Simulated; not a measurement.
# RhPb: vibrational, elastic and dielectric response, part 4 of 4

This session takes RhPb and sets out to find the equilibrium cell, relax to small forces and stress, compute the phonons at Γ and, if it has a gap, its response to an electric field, read the electric field gradients at the nuclei and get the elastic tensor.

DFT LDA, scalar-relativistic, plane waves, PAW. The steps go on from the part before.

### 7 Strained cells: the elastic tensor

input.yaml

```yaml
crystal:
  lattice:
    - [5.6176226445, 0.0, 0.0]
    - [-2.8088113223, 4.865003919, 0.0]
    - [0.0, 0.0, 4.4073081343]
  atoms:
    - { symbol: Rh, position: [0.5, 0.0, 0.0] }
    - { symbol: Rh, position: [0.5, 0.5, 0.0] }
    - { symbol: Rh, position: [0.0, 0.5, 0.0] }
    - { symbol: Pb, position: [0.3333333333, 0.6666666667, 0.5] }
    - { symbol: Pb, position: [0.6666666667, 0.3333333333, 0.5] }
    - { symbol: Pb, position: [0.0, 0.0, 0.0] }
basis:
  ecutwfc: 420
kpoints:
  mp_grid: { grid: [6, 6, 8] }
hamiltonian:
  xc: lda
scf:
  occupations: { method: fermi_dirac, width: 0.15 }
output:
  forces: true
  stress: true
  eigenvalues: true
elastic:
  mode: relaxed_ion
  amplitude: 0.005
  stencil: two_point
```

The run is started by

```bash
> dft run input.yaml --threads 2 --pin off --max-ram 6144MiB --backend cpu --events-out ev --progress --plain --runs-dir out
```

Standard output:

```text
Warning: RAYON_NUM_THREADS=2 ignored (pool sized by the plan → 2); use --threads N
band count auto-derived: 60 (N_el = 93.0; filled up to band 47; 56 by the electrons, moments and atoms)
Engine: dft, aarch64-unknown-linux-gnu
Pseudopotentials: kind: paw
Pseudopotential: Rh, paw, valence charge 17, recommended cutoff 420 eV (normal), Rh.paw
Pseudopotential: Pb, paw, valence charge 14, recommended cutoff 420 eV (normal), Pb.paw
Functional definition: SPW92
  exchange = slater_x
  correlation = pw_c
Crystal: 6 atoms, lattice volume = 120.451 Å³
Basis set: ecut = 420 eV, 2343 PW (Γ)
Bands: 60, of which v1, the nominal top of the filled ones, is band 47 counted from 1 (46 counted from 0)
Symmetry: 24 space group operations
Space group: P6/mmm (ITA 191), of the structure as read, at distance tolerance 4.9e-5 Å
k-points: 35 of 288
Non-local potential: Rh, projectors of the file, l = 0: 3, l = 1: 2, l = 2: 2, l = 3: 1
Non-local potential: Pb, projectors of the file, l = 0: 2, l = 1: 2, l = 2: 2, l = 3: 2
PAW form: soft (Blöchl's): semilocal exchange-correlation on the pseudo side does not see the compensation charge
PAW frozen core: Rh, regenerated for the run's functional, and the local potential with it (the file was generated under x = pbe(κ = 0.804, μ = 0.2195149727645171), c = pbe(β = 0.06672455060314922))
PAW frozen core: Pb, regenerated for the run's functional, and the local potential with it (the file was generated under x = pbe(κ = 0.804, μ = 0.2195149727645171), c = pbe(β = 0.06672455060314922))
PAW one-centre angular grid: Rh, 590 points (default); XC on 64 Gauss nodes
PAW one-centre angular grid: Pb, 590 points (default); XC on 64 Gauss nodes
Initial density: superposition of atomic densities (neutral atoms: chi_scale 0, normalization atom), corrected by the library's trained network
Initial wavefunctions: pseudopotential atomic-orbital guess
Functional: x = slater, c = lda
SCF iter   1: F=—  HF=-53643.608246 eV  |F-HF|=—  |Δ(HF+E_count)|=         —  Δρ=1.04e-2  dr2=1.48e-1  ethr=1.77e-3  ⟨swp⟩=9.1  Hψ=9577  notcnv=0  defer=55
preconditioner: auto → LDOS  [metal: Δε(μ)=0.029 eV  Ē_g=14.402 eV  σ=0.150 eV  W_gap=0.05  n_scr=32 (ndim 8)  ℏωp=28.1 eV  f_vac=0.028  D(μ)=2.55/eV (n_scr^D=20)  β→1.0]
SCF iter   2: F=—  HF=-53643.603756 eV  |F-HF|=—  |Δ(HF+E_count)|=   4.49e-3  Δρ=9.01e-3  dr2=1.07e-1  ethr=1.59e-4  ⟨swp⟩=3.0  Hψ=4252  notcnv=0  defer=61
SCF iter   3: F=—  HF=-53643.581703 eV  |F-HF|=—  |Δ(HF+E_count)|=   2.21e-2  Δρ=1.14e-3  dr2=1.64e-3  ethr=1.15e-4  ⟨swp⟩=2.0  Hψ=2612  notcnv=0  defer=61
SCF iter   4: F=—  HF=-53643.581495 eV  |F-HF|=—  |Δ(HF+E_count)|=   2.07e-4  Δρ=1.77e-4  dr2=3.71e-5  ethr=1.76e-6  ⟨swp⟩=2.0  Hψ=2588  notcnv=0  defer=61
SCF iter   5: F=—  HF=-53643.581487 eV  |F-HF|=—  |Δ(HF+E_count)|=   8.23e-6  Δρ=5.46e-5  dr2=4.27e-6  ethr=3.99e-8  ⟨swp⟩=2.0  Hψ=3097  notcnv=0  defer=61
SCF iter   6: F=—  HF=-53643.581485 eV  |F-HF|=—  |Δ(HF+E_count)|=   1.93e-6  Δρ=1.13e-5  dr2=1.85e-7  ethr=4.59e-9  ⟨swp⟩=2.1  Hψ=3010  notcnv=0  defer=61
SCF iter   7: F=—  HF=-53643.581485 eV  |F-HF|=—  |Δ(HF+E_count)|=   3.67e-8  Δρ=4.03e-6  dr2=2.17e-8  ethr=1.99e-10  ⟨swp⟩=2.0  Hψ=3065  notcnv=0  defer=61
SCF iter   8: F=—  HF=-53643.581485 eV  |F-HF|=—  |Δ(HF+E_count)|=   4.14e-9  Δρ=7.31e-7  dr2=8.01e-10  ethr=2.33e-11  ⟨swp⟩=2.0  Hψ=3145  notcnv=0  defer=61
SCF iter   9: F=—  HF=-53643.581485 eV  |F-HF|=—  |Δ(HF+E_count)|=  1.16e-10  Δρ=1.88e-7  dr2=4.29e-11  ethr=8.61e-13 (applied; sched 1.00e-12)  ⟨swp⟩=2.1  Hψ=3205  notcnv=0  defer=66
SCF iter  10: F=—  HF=-53643.581485 eV  |F-HF|=—  |Δ(HF+E_count)|=  7.28e-12  Δρ=3.87e-8  dr2=1.55e-12  ethr=4.61e-14 (applied; sched 1.00e-12)  ⟨swp⟩=2.2  Hψ=3175  notcnv=0  defer=94
SCF iter  11: F=—  HF=-53643.581485 eV  |F-HF|=—  |Δ(HF+E_count)|=  2.18e-11  Δρ=1.06e-8  dr2=1.21e-13  ethr=1.00e-12  ⟨swp⟩=13.2  Hψ=10763  notcnv=0
SCF iter  12: F=-53643.581485 eV  HF=-53643.581485 eV  |F-HF|=1.46e-11  |Δ(HF+E_count)|=  1.46e-11  Δρ=4.61e-9  dr2=2.26e-14  ethr=1.00e-12  ⟨swp⟩=4.1  Hψ=6462  notcnv=0
SCF 1 converged in 12 iterations: F = -53643.581485 eV  dr2 = 2.26e-14
Crystal: 6 atoms, lattice volume = 119.848 Å³
Basis set: ecut = 420 eV, 2335 PW (Γ)
Symmetry: 8 space group operations
k-points: 65 of 288
Initial density: handed on by an earlier stage of this run
Initial wavefunctions: pseudopotential atomic-orbital guess (no wavefunctions were taken with the density)
iter 1 solved again at ethr=3.13e-4 eV; its pass at ethr=3.10e-3 eV (dr2=2.91e-1 eV) is discarded
SCF iter   1: F=—  HF=-53643.658568 eV  |F-HF|=—  |Δ(HF+E_count)|=         —  Δρ=1.68e-2  dr2=2.94e-1  ethr=3.13e-4  ⟨swp⟩=2.3  Hψ=22354  notcnv=0
preconditioner: auto → LDOS  [metal: Δε(μ)=0.021 eV  Ē_g=14.388 eV  σ=0.150 eV  W_gap=0.03  n_scr=32 (ndim 8)  ℏωp=28.2 eV  f_vac=0.030  D(μ)=2.49/eV (n_scr^D=20)  β→1.0]
SCF iter   2: F=—  HF=-53643.652189 eV  |F-HF|=—  |Δ(HF+E_count)|=   6.38e-3  Δρ=1.66e-2  dr2=2.97e-1  ethr=3.13e-4  ⟨swp⟩=2.1  Hψ=7805  notcnv=0
SCF iter   3: F=—  HF=-53643.579214 eV  |F-HF|=—  |Δ(HF+E_count)|=   7.30e-2  Δρ=1.12e-3  dr2=5.81e-4  ethr=3.13e-4  ⟨swp⟩=2.2  Hψ=6550  notcnv=0  defer=28
SCF iter   4: F=—  HF=-53643.579281 eV  |F-HF|=—  |Δ(HF+E_count)|=   6.70e-5  Δρ=3.37e-4  dr2=1.50e-4  ethr=6.25e-7  ⟨swp⟩=2.1  Hψ=6787  notcnv=0  defer=28
SCF iter   5: F=—  HF=-53643.579278 eV  |F-HF|=—  |Δ(HF+E_count)|=   3.17e-6  Δρ=8.55e-5  dr2=6.99e-6  ethr=1.61e-7  ⟨swp⟩=2.7  Hψ=6474  notcnv=0  defer=28
SCF iter   6: F=—  HF=-53643.579277 eV  |F-HF|=—  |Δ(HF+E_count)|=   6.24e-7  Δρ=2.05e-5  dr2=5.61e-7  ethr=7.51e-9  ⟨swp⟩=2.0  Hψ=5972  notcnv=0  defer=28
SCF iter   7: F=—  HF=-53643.579277 eV  |F-HF|=—  |Δ(HF+E_count)|=   3.79e-8  Δρ=8.23e-6  dr2=1.06e-7  ethr=6.03e-10  ⟨swp⟩=2.0  Hψ=4806  notcnv=0  defer=28
SCF iter   8: F=—  HF=-53643.579277 eV  |F-HF|=—  |Δ(HF+E_count)|=  7.13e-10  Δρ=4.34e-6  dr2=2.82e-8  ethr=1.14e-10  ⟨swp⟩=2.6  Hψ=6467  notcnv=0  defer=28
SCF iter   9: F=—  HF=-53643.579277 eV  |F-HF|=—  |Δ(HF+E_count)|=   2.66e-9  Δρ=8.87e-7  dr2=1.15e-9  ethr=3.03e-11  ⟨swp⟩=2.8  Hψ=6298  notcnv=0  defer=28
SCF iter  10: F=—  HF=-53643.579277 eV  |F-HF|=—  |Δ(HF+E_count)|=  8.73e-11  Δρ=2.29e-7  dr2=8.66e-11  ethr=1.23e-12  ⟨swp⟩=2.0  Hψ=5964  notcnv=0  defer=28
SCF iter  11: F=—  HF=-53643.579277 eV  |F-HF|=—  |Δ(HF+E_count)|=  2.18e-11  Δρ=6.52e-8  dr2=6.27e-12  ethr=9.31e-14 (applied; sched 1.00e-12)  ⟨swp⟩=2.1  Hψ=5974  notcnv=0  defer=187
SCF iter  12: F=—  HF=-53643.579277 eV  |F-HF|=—  |Δ(HF+E_count)|=  7.28e-12  Δρ=1.50e-8  dr2=2.36e-13  ethr=6.75e-15 (applied; sched 1.00e-12)  ⟨swp⟩=2.2  Hψ=5265  notcnv=0  defer=191
SCF iter  13: F=-53643.579277 eV  HF=-53643.579277 eV  |F-HF|=0.00e0  |Δ(HF+E_count)|=  7.28e-12  Δρ=5.21e-9  dr2=2.87e-14  ethr=1.00e-12  ⟨swp⟩=4.7  Hψ=12691  notcnv=0
SCF 2 converged in 13 iterations: F = -53643.579277 eV  dr2 = 2.87e-14
relax step   1: F+E_penalty+E_count = -53643.57927707 eV  Δ(F+E_penalty+E_count) = +0.000e0 eV  max|allowed force component| = 2.471e-2 eV/Å  Δτ_max = 0.0000 Å  (13 SCF iters, accepted)
[... from here on, the SCF cycles and remarks between the steps are left out ...]
relax step   2: F+E_penalty+E_count = -53643.57902127 eV  Δ(F+E_penalty+E_count) = +2.558e-4 eV  max|allowed force component| = 5.743e-2 eV/Å  Δτ_max = 0.0079 Å  (9 SCF iters, rejected (line search))
relax step   3: F+E_penalty+E_count = -53643.57933634 eV  Δ(F+E_penalty+E_count) = -5.926e-5 eV  max|allowed force component| = 2.019e-4 eV/Å  Δτ_max = 0.0024 Å  (9 SCF iters, accepted)
relax step   4: F+E_penalty+E_count = -53643.57933634 eV  Δ(F+E_penalty+E_count) = -3.856e-9 eV  max|allowed force component| = 2.839e-5 eV/Å  Δτ_max = 0.0000 Å  (5 SCF iters, accepted)
relax step   1: F+E_penalty+E_count = -53643.57933347 eV  Δ(F+E_penalty+E_count) = +0.000e0 eV  max|allowed force component| = 2.366e-2 eV/Å  Δτ_max = 0.0000 Å  (13 SCF iters, accepted)
relax step   2: F+E_penalty+E_count = -53643.57938888 eV  Δ(F+E_penalty+E_count) = -5.541e-5 eV  max|allowed force component| = 6.216e-4 eV/Å  Δτ_max = 0.0023 Å  (8 SCF iters, accepted)
relax step   3: F+E_penalty+E_count = -53643.57938892 eV  Δ(F+E_penalty+E_count) = -3.848e-8 eV  max|allowed force component| = 2.184e-6 eV/Å  Δτ_max = 0.0001 Å  (6 SCF iters, accepted)
relax step   1: F+E_penalty+E_count = -53643.58098036 eV  Δ(F+E_penalty+E_count) = +0.000e0 eV  max|allowed force component| = 2.861e-4 eV/Å  Δτ_max = 0.0000 Å  (11 SCF iters, accepted)
relax step   2: F+E_penalty+E_count = -53643.58098033 eV  Δ(F+E_penalty+E_count) = +3.428e-8 eV  max|allowed force component| = 6.568e-4 eV/Å  Δτ_max = 0.0001 Å  (6 SCF iters, rejected (line search))
relax step   3: F+E_penalty+E_count = -53643.58098037 eV  Δ(F+E_penalty+E_count) = -8.047e-9 eV  max|allowed force component| = 6.574e-7 eV/Å  Δτ_max = 0.0000 Å  (6 SCF iters, accepted)
relax step   1: F+E_penalty+E_count = -53643.58098036 eV  Δ(F+E_penalty+E_count) = +0.000e0 eV  max|allowed force component| = 2.861e-4 eV/Å  Δτ_max = 0.0000 Å  (11 SCF iters, accepted)
relax step   2: F+E_penalty+E_count = -53643.58098033 eV  Δ(F+E_penalty+E_count) = +3.430e-8 eV  max|allowed force component| = 6.568e-4 eV/Å  Δτ_max = 0.0001 Å  (6 SCF iters, rejected (line search))
relax step   3: F+E_penalty+E_count = -53643.58098037 eV  Δ(F+E_penalty+E_count) = -8.033e-9 eV  max|allowed force component| = 6.573e-7 eV/Å  Δτ_max = 0.0000 Å  (6 SCF iters, accepted)
iter 1 solved again at ethr=1.00e-12 eV; its pass at ethr=3.10e-3 eV (dr2=2.55e-14 eV) is discarded
SCF iter   1: F=—  HF=-53643.580980 eV  |F-HF|=—  |Δ(HF+E_count)|=         —  Δρ=3.01e-9  dr2=9.46e-15  ethr=1.00e-12  ⟨swp⟩=2.0  Hψ=21302  notcnv=0
SCF iter   2: F=-53643.580980 eV  HF=-53643.580980 eV  |F-HF|=2.91e-11  |Δ(HF+E_count)|=  1.46e-11  Δρ=1.52e-9  dr2=2.92e-15  ethr=1.00e-12  ⟨swp⟩=5.8  Hψ=19004  notcnv=0
SCF 20 converged in 2 iterations: F = -53643.580980 eV  dr2 = 2.92e-15
SCF converged after 12 iterations
Free energy (F): -53643.581485 eV
Harris-Foulkes:  -53643.581485 eV  (|F-HF|=1.46e-11)
Internal energy: -53643.387364 eV  (E = F + TS)
E sigma→0 (E₀):  -53643.484425 eV
Entropy (-TS):   -0.194121 eV (-32.353 meV/atom)
Fermi energy:    15.681946 eV
--- Per-component energies (eV) ---
  E_band       = -482.298775
  E_kinetic    = 2613.859220
  E_local      = -9766.388772  (includes V_loc(G=0)·N_el)
  E_nonlocal   = 2155.068729
  E_hartree    = 3808.370532
  E_xc         = -1319.915392
  E_vxc        = -1236.898858  (∫ρ·V_xc dr)
  E_paw        = -40719.546706  (= ΣΔE_a)
  E_vpaw       = -1864.682514  (= ΣTr[D̂ρ^β])
  E_aug_tail   = 0.002372  (compensation charges beyond the density's cutoff)
  E_ewald      = -10416.471653
  E_core_change = 1.634306  (= ΣΔE_core)
  E_smearing   = -0.194121  (= −TS)
  E_closure    = 0.000000  (closes the sum)
  Σ components = -53643.581485   (vs F -53643.581485, Δ=0.00e0)
--- Forces (eV/Å), atoms counted from 1 ---
  atom   1  Rh    -0.00000000     0.00000000     0.00000000
  atom   2  Rh     0.00000000     0.00000000     0.00000000
  atom   3  Rh     0.00000000     0.00000000     0.00000000
  atom   4  Pb     0.00000000    -0.00000000    -0.00000000
  atom   5  Pb     0.00000000     0.00000000     0.00000000
  atom   6  Pb    -0.00000000     0.00000000     0.00000000
  max |Σ_I F_I| component: 1.26e-29 eV/Å
--- Stress (GPa, compression-positive) ---
       -0.001969      -0.000000       0.000000
       -0.000000      -0.001969       0.000000
        0.000000       0.000000       0.001499
  P = ⅓ Tr σ = -0.0008 GPa (-0.008 kbar)
--- Band table (eV; the first three rows and the last of 35) ---
  k-point 0: bands = ["-62.2280", "-62.1944", "-62.1944", "-30.4686", "-30.2726", "-30.2726", "-30.2709", "-30.2319", "-30.2319", "-30.0910", "-30.0910", "-30.0744", "-1.3658", "-1.3066", "-1.3066", "-1.2968", "-1.2589", "-1.2589", "-1.2368", "-1.2368", "-1.1624", "-1.1624", "-1.1285", "-1.1285", "-1.1178", "-1.1178", "-1.0806", "3.8900", "6.7185", "8.5157", "10.7226", "11.2323", "11.2323", "11.2940", "12.3910", "12.3910", "13.1633", "13.1633", "13.6665", "13.6665", "13.8195", "14.6585", "14.7426", "14.7426", "14.7822", "14.7822", "15.6694", "16.3427", "17.7868", "17.7868", "18.7342", "19.5400", "20.2008", "20.2008", "21.0701", "22.6362", "23.1775", "23.1775", "24.1004", "25.2034"]
[... 3 lines left out ...]
--- Elastic constants: 3 strain directions × 2 members + reference (group order 24) ---
  dense FFT box of the reference and of every strained cell: 40×40×30
  strains applied: 11, 33, 23; error gains: componentwise 1.00 (the most a stress slope's error grows in a printed constant), spectral 1.41 (1 for all six strains in a standard setting)
  C = ∂σ_k/∂η_j (tension-positive GPa; Voigt order 11 22 33 23 13 12):
       226.455    109.228     85.665      0.000     -0.000      0.000
       109.228    226.455     85.665      0.000     -0.000      0.000
        85.666     85.666    243.199     -0.000      0.000     -0.000
         0.000     -0.000      0.000     54.292      0.000      0.000
         0.000     -0.000      0.000     -0.000     54.292     -0.000
        -0.000     -0.000     -0.000     -0.000      0.000     58.614
  reference stress σ⁰ (GPa):      0.002      0.002     -0.001     -0.000     -0.000      0.000
  C* (energy form; C + prestress term) asymmetry max|C*_kj − C*_jk| = 2.185e-3 GPa — a small one proves nothing (zero by symmetry where the batch's group is 432, −43m or m−3m); a large one is finite-difference/SCF noise where every solve meets its electron count
  moduli (Voigt/Reuss/Hill, GPa): K = 139.69/139.67/139.68   G = 61.14/59.90/60.52   E = 158.65   ν = 0.311
  mechanically stable: yes (min eigenvalue of sym C = 54.29 GPa)
  the stresses are not corrected for the forces that the relaxations left standing (`elastic.f_tol`)
  strain η (Voigt 11):  stress-route row diagonal C_11 = 226.46 GPa, energy-path curvature d²(F+E_count+ΔE)/dδ²/Ω₀ = 226.41 GPa
         δ    σ_11 (GPa)             F (eV)   n_scf  n_hpsi   n_pw
    -5.000e-3      -1.1571      -53643.5793363       3   45974   2370   relax 4 steps, max|allowed force component| 2.84e-5 eV/Å
     5.000e-3       1.1074      -53643.5793889       2   31209   2394   relax 3 steps, max|allowed force component| 2.18e-6 eV/Å
  strain η (Voigt 33):  stress-route row diagonal C_33 = 243.20 GPa, energy-path curvature d²(F+E_count+ΔE)/dδ²/Ω₀ = 243.17 GPa
         δ    σ_33 (GPa)             F (eV)   n_scf  n_hpsi   n_pw
    -5.000e-3      -1.2450      -53643.5791660       9   40572   2378   relax 0 steps, max|allowed force component| 6.48e-17 eV/Å
     5.000e-3       1.1870      -53643.5792404       7   34138   2387   relax 0 steps, max|allowed force component| 6.63e-17 eV/Å
  strain η (Voigt 23):  stress-route row diagonal C_44 = 54.29 GPa, energy-path curvature d²(F+E_count+ΔE)/dδ²/Ω₀ = 54.28 GPa
         δ    σ_23 (GPa)             F (eV)   n_scf  n_hpsi   n_pw
    -5.000e-3      -0.2715      -53643.5809804       2   42450   2378   relax 3 steps, max|allowed force component| 6.57e-7 eV/Å
     5.000e-3       0.2715      -53643.5809804       2   42458   2378   relax 3 steps, max|allowed force component| 6.57e-7 eV/Å
```

Wall time 4.3 min (2 threads of Arm Neoverse V2, shared host); peak memory 0.79 GiB.

What follows for a polycrystal (Hill averages; density 12.825 g/cm³):

| quantity | value |
| --- | --- |
| bulk modulus B | 139.7 GPa |
| shear modulus G | 60.5 GPa |
| B/G | 2.31 |
| universal anisotropy index | 0.10 |
| sound speeds v_l, v_t | 4145, 2172 m/s |
| Debye temperature Θ | 266 K |

Young's modulus by Cartesian direction:

```
direction  E (GPa)
(1, 0, 0)      164
(0, 1, 0)      164
(0, 0, 1)      199
(1, 1, 0)      164
(1, 0, 1)      148
(0, 1, 1)      148
(1, 1, 1)      147
```

### 8 What came out

What follows sums up all 4 parts. Changes of volume or cell count from the first structure of part 1.

| quantity | value |
| --- | --- |
| relaxed cell | a = 5.618 Å, b = 5.618 Å, c = 4.407 Å, α = 90.00°, β = 90.00°, γ = 120.00° |
| space group (0.01 Å) | P6/mmm (No. 191) |
| volume | 20.08 Å³/atom |
| formation energy (elements from runs with the same settings, not shown) | -0.08 eV/atom |
| optical modes at Γ | 77i to 230 cm⁻¹ |
| largest V_zz, in size | 88.67 ×10²¹ V/m² at Pb |
| C11, C12, C44 (relaxed-ion) | 226, 109, 54 GPa |
| C33, C13, C66 (relaxed-ion) | 243, 86, 59 GPa |
| B, G, E (Hill) (relaxed-ion) | 140, 61, 159 GPa |
| Poisson ratio (relaxed-ion) | 0.31 |
| Debye temperature | 266 K |

What this shows: Relaxation lowered the volume by 2.6 %. LDA usually gives cells that are too small. The structure is unstable at the zone centre: 1 of 15 optical modes is imaginary (lowest 77i cm⁻¹). The largest field gradient is at Pb6 (88.67 ×10²¹ V/m²); where the nucleus has a quadrupole moment, the product sets the coupling seen in NMR or NQR. η reaches 0.66, at a site without such an axis as would force it to zero. Spin-orbit coupling is left out, which matters for gradients at heavy nuclei. The tensor is positive definite (least eigenvalue 54 GPa), so the crystal resists every homogeneous strain. B/G = 2.31 lies over 1.75, which by Pugh's rule of thumb suggests ductile behaviour; Young's modulus ranges from about 147 to 199 GPa with direction. As the same cell has imaginary modes at Γ, these constants belong to a saddle point held by symmetry, not to a minimum. Spin-orbit coupling is left out for Pb. In a metal such response values depend on mesh and smearing, which were not converged here.
